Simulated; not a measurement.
# CH₃BO₂: a spread of methods and bases

Aim: run CH₃BO₂ under a spread of inputs, and see what each costs and gives.

Computed with an electronic-structure code, Gaussian basis. Level: the settings change from run to run.

## Step 1: The geometry

The geometry comes from an earlier relaxation with PBE0-D4 in a triple-zeta def2 set; it is a stationary point, not always the lowest conformer.

SMILES `OB1CO1`, 7 atoms, charge 0, spin multiplicity 1.

Atoms are counted from 1 here; the program's logs count them from 0.

Bond lengths: O1–B2 1.341 Å, O1–H5 0.959 Å, B2–C3 1.507 Å, B2–O4 1.334 Å, C3–O4 1.511 Å, C3–H6 1.087 Å, C3–H7 1.087 Å. Angles: B2–O1–H5 113.6°, O1–B2–C3 159.4°, O1–B2–O4 136.7°, C3–B2–O4 63.9°, B2–C3–O4 52.5°, B2–C3–H6 122.7°, B2–C3–H7 122.7°, O4–C3–H6 112.5°, O4–C3–H7 112.5°, H6–C3–H7 114.0°, B2–O4–C3 63.6°.

## Step 2: RPBE/cc-pVDZ

Contents of in.yaml:

```yaml
crystal:
  periodic: [false, false, false]
  atoms:
    - {symbol: O, position_ang: [-1.464363, 0.371732, -1.006662]}
    - {symbol: B, position_ang: [-0.448394, -0.119973, -0.283291]}
    - {symbol: C, position_ang: [0.818630, -0.148295, 0.532905]}
    - {symbol: O, position_ang: [-0.053426, -1.319910, 0.146077]}
    - {symbol: H, position_ang: [-1.427263, 1.323255, -1.122623]}
    - {symbol: H, position_ang: [0.829787, 0.024494, 1.605893]}
    - {symbol: H, position_ang: [1.806330, -0.199303, 0.082200]}
basis:
  gaussian: {orbitals: cc-pVDZ}
hamiltonian: {xc: {name: RPBE}}
output: {forces: true}
```

The run is started by

```bash
$ dft run in.yaml --threads 2 --pin off --events-out ev --progress --plain --max-ram 4352MiB
```

Log:

```text
Functional definition: RPBE
  name "RPBE"
  cite "Hammer, Hansen & Nørskov, Phys. Rev. B 59, 7413 (1999) doi:10.1103/PhysRevB.59.7413"
  cite "Perdew, Burke & Ernzerhof, Phys. Rev. Lett. 77, 3865 (1996) doi:10.1103/PhysRevLett.77.3865"
  parameter kappa = 0.804
  parameter beta = 0.06672455060314922
  exchange = rpbe_x(kappa = kappa, mu = beta*pi^2/3)
  correlation = pbe_c(beta = beta)
778 factors; their error is unknown
mean field evaluation 1: about -5850.1213 eV, gradient 6.1e1 eV
mean field evaluation 2: about -5837.9697 eV, gradient 1.0e2 eV
mean field evaluation 4: about -5857.3615 eV, gradient 5.7e0 eV
mean field evaluation 8: about -5857.4200 eV, gradient 1.9e-1 eV
mean field evaluation 16: about -5857.3730 eV, gradient 7.1e-5 eV
mean field -5857.37302828 eV, -215.2544885191 hartree, gradient 7.1e-5 eV, S^2 0.000000; 0 other end points of the search recorded, 0 dependent functions left out
the calculation of the forces begins
reference -5857.37305578 eV, -215.2544895299 hartree; 15, 15 occupied and 56, 56 virtual orbitals, 778 factors
Total energy: -5857.37305578 eV, -215.2544895299 hartree
Atom 0 at    -1.464363     0.371732    -1.006662 Å, force    -0.911691    -0.486964    -0.512767 eV/Å
Atom 1 at    -0.448394    -0.119973    -0.283291 Å, force     0.025214     0.757080    -0.095110 eV/Å
Atom 2 at     0.818630    -0.148295     0.532905 Å, force     0.305595     0.507743     0.121223 eV/Å
Atom 3 at    -0.053426    -1.319910     0.146077 Å, force    -0.184575    -1.614314     0.118845 eV/Å
Atom 4 at    -1.427263     1.323255    -1.122623 Å, force     0.118502     0.736307    -0.032193 eV/Å
Atom 5 at     0.829787     0.024494     1.605893 Å, force     0.033972     0.116403     0.651763 eV/Å
Atom 6 at     1.806330    -0.199303     0.082200 Å, force     0.612983    -0.016256    -0.251760 eV/Å
Dipole moment:     0.072033     0.556218    -0.035519 e Å
```

It took 0.85 s on 2 threads of Arm Neoverse V1, shared host.

Largest force 1.629 eV/Å, dipole 2.70 D.

## Step 3: B97M-V/pcseg-2

Options: multiplicity 3, coordinates scaled by 1.05.

Contents of in.yaml:

```yaml
crystal:
  periodic: [false, false, false]
  atoms:
    - {symbol: O, position_ang: [-1.537581, 0.390318, -1.056995]}
    - {symbol: B, position_ang: [-0.470814, -0.125971, -0.297456]}
    - {symbol: C, position_ang: [0.859561, -0.155709, 0.559550]}
    - {symbol: O, position_ang: [-0.056097, -1.385906, 0.153381]}
    - {symbol: H, position_ang: [-1.498626, 1.389418, -1.178754]}
    - {symbol: H, position_ang: [0.871276, 0.025719, 1.686188]}
    - {symbol: H, position_ang: [1.896646, -0.209268, 0.086310]}
basis:
  gaussian: {orbitals: pcseg-2}
magnetization: {spin_polarized: true, initial_magnetization: 2}
hamiltonian: {xc: {name: B97M-V}}
```

Launched as before.

Log:

```text
Functional definition: B97M-V
  name "B97M-V"
  cite "Mardirossian & Head-Gordon, J. Chem. Phys. 142, 074111 (2015) doi:10.1063/1.4907719"
  cite "Becke, J. Chem. Phys. 107, 8554 (1997) doi:10.1063/1.475007"
  cite "Vydrov & Van Voorhis, J. Chem. Phys. 133, 244103 (2010) doi:10.1063/1.3521275"
  # Of w^i u^j: cxij and so on, Table III.
  parameter cx00 = 1.000
  parameter cx01 = 1.308
  parameter cx02 = 1.901
  parameter cx10 = 0.416
  parameter cx11 = 3.070
  parameter css00 = 1.000
  parameter css02 = -1.855
  parameter css10 = -5.668
  parameter css32 = -20.497
  parameter css42 = -20.364
  parameter cos00 = 1.000
  parameter cos01 = 1.573
  parameter cos03 = -6.298
  parameter cos10 = 2.535
  parameter cos32 = -6.427
  parameter b = 6.0
  parameter c = 0.01
  gx(w, u) = cx00 + cx01*u + cx02*u^2 + (cx10 + cx11*u)*w
  gss(w, u) = css00 + css02*u^2 + css10*w + (css32*w^3 + css42*w^4)*u^2
  gos(w, u) = cos00 + cos01*u + cos03*u^3 + cos10*w + cos32*w^3*u^2
  exchange = spin_sum(e_x_unif_s*gx(b97_w, b97_u_x))
  correlation = spin_sum(e_c_pw_mod_same_spin*gss(b97_w, b97_u_same))
      + integral(e_c_pw_mod_opposite_spin*gos(b97_w_opposite, b97_u_opposite)) + vv10(b, c)
802 factors; their error is unknown
mean field evaluation 1: about -5842.9438 eV, gradient 4.8e1 eV
mean field evaluation 2: about -5813.2844 eV, gradient 9.3e1 eV
mean field evaluation 4: about -5851.6208 eV, gradient 1.1e1 eV
mean field evaluation 8: about -5852.1339 eV, gradient 2.4e-1 eV
mean field evaluation 16: about -5852.0872 eV, gradient 1.7e-3 eV
mean field evaluation 32: about -5850.3698 eV, gradient 1.5e1 eV
mean field evaluation 64: about -5851.7918 eV, gradient 2.9e0 eV
mean field -5852.08715757 eV, -215.0602363536 hartree, gradient 1.1e-5 eV, S^2 2.008007; 10 other end points of the search recorded, 0 dependent functions left out
reference -5852.08722943 eV, -215.0602389944 hartree; 16, 14 occupied and 146, 148 virtual orbitals, 802 factors
Total energy: -5852.08722943 eV, -215.0602389944 hartree
```

Run time: 39 s. Hardware: 2 threads of Arm Neoverse V1, shared host; peak memory 0.48 GiB.

⟨S²⟩ 2.008.

## Step 4: PBE0-DH/6-31++G**

Set apart from the defaults: charge +1, multiplicity 2, high accuracy.

Contents of in.yaml:

```yaml
crystal:
  periodic: [false, false, false]
  atoms:
    - {symbol: O, position_ang: [-1.464363, 0.371732, -1.006662]}
    - {symbol: B, position_ang: [-0.448394, -0.119973, -0.283291]}
    - {symbol: C, position_ang: [0.818630, -0.148295, 0.532905]}
    - {symbol: O, position_ang: [-0.053426, -1.319910, 0.146077]}
    - {symbol: H, position_ang: [-1.427263, 1.323255, -1.122623]}
    - {symbol: H, position_ang: [0.829787, 0.024494, 1.605893]}
    - {symbol: H, position_ang: [1.806330, -0.199303, 0.082200]}
basis:
  gaussian: {orbitals: "6-31++G**"}
total_charge: 1
magnetization: {spin_polarized: true, initial_magnetization: 1}
hamiltonian: {xc: {name: PBE0-DH}}
accuracy: high
output: {forces: true}
```

Launched as before.

Log:

```text
Functional definition: PBE0-DH
  name "PBE0-DH"
  cite "Brémond & Adamo, J. Chem. Phys. 135, 024106 (2011) doi:10.1063/1.3604569"
  cite "Perdew, Burke & Ernzerhof, Phys. Rev. Lett. 77, 3865 (1996) doi:10.1103/PhysRevLett.77.3865"
  parameter a = 1/2
  parameter c = 1/8
  exchange = (1 - a)*pbe_x + a*exact_x
  correlation = (1 - c)*pbe_c + c*(mp2_os + mp2_ss)
1947 factors; integrals over basis functions are off by at most 3.6e-9 eV
mean field evaluation 1: about -5828.0606 eV, gradient 5.1e1 eV
mean field evaluation 2: about -5828.0942 eV, gradient 5.1e1 eV
mean field evaluation 4: about -5836.8727 eV, gradient 8.7e0 eV
mean field evaluation 8: about -5837.2180 eV, gradient 3.9e-1 eV
mean field evaluation 16: about -5837.2234 eV, gradient 7.5e-4 eV
mean field evaluation 32: about -5837.2234 eV, gradient 2.6e-7 eV
mean field -5837.22339882 eV, -214.5140032945 hartree, gradient 5.8e-8 eV, S^2 0.758691; 2 other end points of the search recorded, 0 dependent functions left out
4 core orbitals not correlated: weight in the atoms' cores, before any rotation towards them, 1.000 or more for the frozen orbitals, at most 0.000 for the correlated occupied ones
reference -5837.22340417 eV, -214.5140034909 hartree; 11, 10 occupied and 79, 80 virtual orbitals, 1947 factors
second order -19.27501979 eV of doubles, -0.00000000 eV of singles
the calculation of the forces begins
Total energy: -5839.63278164 eV, -214.6025464800 hartree
Atom 0 at    -1.464363     0.371732    -1.006662 Å, force     2.696129    -0.194352     1.756575 eV/Å
Atom 1 at    -0.448394    -0.119973    -0.283291 Å, force    -6.547609    -0.890400    -4.065681 eV/Å
Atom 2 at     0.818630    -0.148295     0.532905 Å, force     3.539389    -3.044892     2.715494 eV/Å
Atom 3 at    -0.053426    -1.319910     0.146077 Å, force     1.427845     2.539275     0.542191 eV/Å
Atom 4 at    -1.427263     1.323255    -1.122623 Å, force    -0.531526     0.519339    -0.416940 eV/Å
Atom 5 at     0.829787     0.024494     1.605893 Å, force    -0.458048     0.573547    -0.006889 eV/Å
Atom 6 at     1.806330    -0.199303     0.082200 Å, force    -0.126179     0.497484    -0.524749 eV/Å
Dipole moment:     0.523977     0.693561     0.233967 e Å
```

Wall time 26 s (2 threads of Arm Neoverse V1, shared host); peak memory 0.79 GiB.

Largest force 7.758 eV/Å, ⟨S²⟩ 0.759.

## Step 5: wB97X-V/def2-SVPD

Edit in.yaml of step 4 so:

```diff
@@ -11,7 +11,3 @@
 basis:
-  gaussian: {orbitals: "6-31++G**"}
-total_charge: 1
-magnetization: {spin_polarized: true, initial_magnetization: 1}
-hamiltonian: {xc: {name: PBE0-DH}}
-accuracy: high
-output: {forces: true}
+  gaussian: {orbitals: def2-SVPD}
+hamiltonian: {xc: {name: wB97X-V}}
```

The command is unchanged.

Log:

```text
Functional definition: wB97X-V
  name "wB97X-V"
  cite "Mardirossian & Head-Gordon, Phys. Chem. Chem. Phys. 16, 9904 (2014) doi:10.1039/C3CP54374A"
  cite "Becke, J. Chem. Phys. 107, 8554 (1997) doi:10.1063/1.475007"
  cite "Vydrov & Van Voorhis, J. Chem. Phys. 133, 244103 (2010) doi:10.1063/1.3521275"
  parameter omega = 0.3/bohr
  parameter cx = 0.167
  parameter cx1 = 0.603
  parameter cx2 = 1.194
  parameter css0 = 0.556
  parameter css1 = -0.257
  parameter cos0 = 1.219
  parameter cos1 = -1.850
  parameter b = 6.0
  parameter c = 0.01
  exchange = spin_sum(e_x_unif_sr(omega)*poly(b97_u_x, 1 - cx, cx1, cx2)) + cx*exact_x_sr(omega) + exact_x_lr(omega)
  correlation = spin_sum(e_c_pw_same_spin*poly(b97_u_same, css0, css1))
      + integral(e_c_pw_opposite_spin*poly(b97_u_opposite, cos0, cos1)) + vv10(b, c)
890 factors; their error is unknown
353 factors; integrals over basis functions are off by at most 1.1e-5 eV
mean field evaluation 1: about -5846.5201 eV, gradient 5.2e1 eV
mean field evaluation 2: about -5846.1734 eV, gradient 5.6e1 eV
mean field evaluation 4: about -5851.4289 eV, gradient 2.4e0 eV
mean field evaluation 8: about -5851.4411 eV, gradient 3.6e-2 eV
mean field evaluation 16: about -5851.4265 eV, gradient 4.0e-5 eV
mean field -5851.42647316 eV, -215.0359566494 hartree, gradient 4.0e-5 eV, S^2 0.000000; 0 other end points of the search recorded, 0 dependent functions left out
reference -5851.42647108 eV, -215.0359565727 hartree; 15, 15 occupied and 95, 95 virtual orbitals, 890 factors
Total energy: -5851.42647108 eV, -215.0359565727 hartree
```

Run time: 4.5 s. Hardware: 2 threads of Arm Neoverse V1, shared host.

## Step 6: rPW86-PBE/def2-SVP

This run has D4 dispersion.

Edit in.yaml of step 5 so:

```diff
@@ -11,3 +11,4 @@
 basis:
-  gaussian: {orbitals: def2-SVPD}
-hamiltonian: {xc: {name: wB97X-V}}
+  gaussian: {orbitals: def2-SVP}
+hamiltonian: {xc: {name: rPW86-PBE}, dispersion: d4}
+output: {forces: true}
```

Launched as before.

Log:

```text
Functional definition: rPW86-PBE
  name "rPW86-PBE"
  cite "Murray, Lee & Langreth, J. Chem. Theory Comput. 5, 2754 (2009) doi:10.1021/ct900365q"
  cite "Perdew, Burke & Ernzerhof, Phys. Rev. Lett. 77, 3865 (1996) doi:10.1103/PhysRevLett.77.3865"
  parent pbe
  exchange = rpw86_x
  correlation = pbe_c
772 factors; their error is unknown
mean field evaluation 1: about -5855.5219 eV, gradient 6.7e1 eV
mean field evaluation 2: about -5838.9676 eV, gradient 1.1e2 eV
mean field evaluation 4: about -5864.2208 eV, gradient 7.0e0 eV
mean field evaluation 8: about -5864.3106 eV, gradient 2.0e-1 eV
mean field evaluation 16: about -5864.2818 eV, gradient 5.2e-5 eV
mean field -5864.28179926 eV, -215.5083811698 hartree, gradient 5.2e-5 eV, S^2 0.000000; 0 other end points of the search recorded, 0 dependent functions left out
the calculation of the forces begins
reference -5864.28187846 eV, -215.5083840804 hartree; 15, 15 occupied and 56, 56 virtual orbitals, 772 factors
Total energy: -5864.38205207 eV, -215.5120653926 hartree
Atom 0 at    -1.464363     0.371732    -1.006662 Å, force    -0.485233    -0.468804    -0.242107 eV/Å
Atom 1 at    -0.448394    -0.119973    -0.283291 Å, force    -0.112567     0.286270    -0.114273 eV/Å
Atom 2 at     0.818630    -0.148295     0.532905 Å, force     0.162290     0.303114     0.059433 eV/Å
Atom 3 at    -0.053426    -1.319910     0.146077 Å, force    -0.207815    -0.909794     0.000479 eV/Å
Atom 4 at    -1.427263     1.323255    -1.122623 Å, force     0.040606     0.659565    -0.070848 eV/Å
Atom 5 at     0.829787     0.024494     1.605893 Å, force     0.054974     0.121272     0.568138 eV/Å
Atom 6 at     1.806330    -0.199303     0.082200 Å, force     0.547744     0.008377    -0.200821 eV/Å
Dipole moment:     0.092064     0.580614    -0.026264 e Å
```

Run time: 2.1 s. Hardware: 2 threads of Arm Neoverse V1, shared host.

Largest force 0.933 eV/Å, dipole 2.83 D.

(Part 1 of 2 ends here.)
